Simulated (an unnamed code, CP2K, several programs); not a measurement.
Energy against volume for an 8-atom cell of Rb₃Au₃Sb₂ started from a crystallographic database, at fixed shape and fractional coordinates, computed by several methods (PBE and r2SCAN, where shown, with plane waves in the unnamed code); the cell shown is that of r2SCAN. With free coordinates or axes held, a curve is too stiff, and on another method's shape its minimum isn't the method's own volume. Space group R-3m (No. 166), trigonal; conventional cell a = 6.535 Å, c = 21.864 Å, 33.69 Å³ an atom. Rb is surrounded by 6 Au at 4.10 Å and 6 Sb at 4.16 Å and 6 Rb at 4.22 Å; Rb is surrounded by 4 Rb at 3.53–4.22 Å and 4 Sb at 3.64–3.77 Å and 6 Au at 3.71 Å; Sb is surrounded by 3 Au at 2.67 Å and 7 Rb at 3.64–4.16 Å; Au is surrounded by 2 Sb at 2.67 Å and 6 Rb at 3.71–4.10 Å. Spin-unpolarised throughout; all numbers are computed. Energies count from each curve's lowest point; fits are third-order Birch-Murnaghan.

```
Rb Sb Au
1.0
     3.26739    1.88643    7.28816
    -3.26739    1.88643    7.28816
     0.00000   -3.77286    7.28816
Rb Sb Au
3 2 3
Direct
  0.50000 0.50000 0.50000
  0.08066 0.08066 0.08066
  0.91934 0.91934 0.91934
  0.24707 0.24707 0.24707
  0.75293 0.75293 0.75293
  0.50000 0.50000 0.00000
  0.00000 0.50000 0.50000
  0.50000 0.00000 0.50000
```

light PBE (260 eV, its own mesh), on the shape of the cell shown:
```csv
V (Å³/atom),E (meV/atom)
30.996,80.85
32.344,55.60
33.692,0.00
35.039,23.78
36.387,4.98
37.735,19.89
```
The points scatter about a smooth fit, as a low cutoff and a light mesh can make them, so no fit is quoted.

Task: PBE/DZVP (CP2K), on the shape of the cell shown, gives

| V (Å³/atom) | E (meV/atom) |
| --- | --- |
| 29.649 | 153.55 |
| 31.670 | 61.89 |
| 33.692 | 15.07 |
| 35.713 | 0.00 |
| 37.735 | 7.48 |

What equilibrium volume and bulk modulus follow?

Result: V₀ = 35.95 Å³ an atom and B₀ = 30 GPa.

PBE/SZV (CP2K), on the shape of the cell shown:
```tsv
V (Å³/atom)	E (meV/atom)
29.649	239.02
31.670	113.08
33.692	40.53
35.713	6.39
37.735	0.00
```
The lowest point is an end point, so the minimum isn't bracketed.

Task: PBE, on the shape of its own relaxed cell, gives
```
V (Å³/atom)  E (meV/atom)
     33.017         14.48
     34.070          3.46
     35.124          0.00
     36.178          2.85
     37.232         10.97
```
What equilibrium volume and bulk modulus follow?

Result: V₀ = 35.14 Å³ an atom and B₀ = 32 GPa.

Task: r2SCAN, on the shape of its own relaxed cell, gives

| V (Å³/atom) | E (meV/atom) |
| --- | --- |
| 31.670 | 15.77 |
| 32.681 | 3.69 |
| 33.692 | 0.00 |
| 34.702 | 3.32 |
| 35.713 | 12.48 |

What equilibrium volume and bulk modulus follow?

Result: V₀ = 33.69 Å³ an atom and B₀ = 37 GPa.

Wall time of the runs with 8 atoms in the input, where recorded: PBE single point in the unnamed code (11 runs), 1.2 to 6.7 s each; r2SCAN single point in the unnamed code (5 runs), 15 to 19 s each. They ran on 2 threads of Arm Neoverse V2. The hosts were shared, and the unnamed code was a development build.
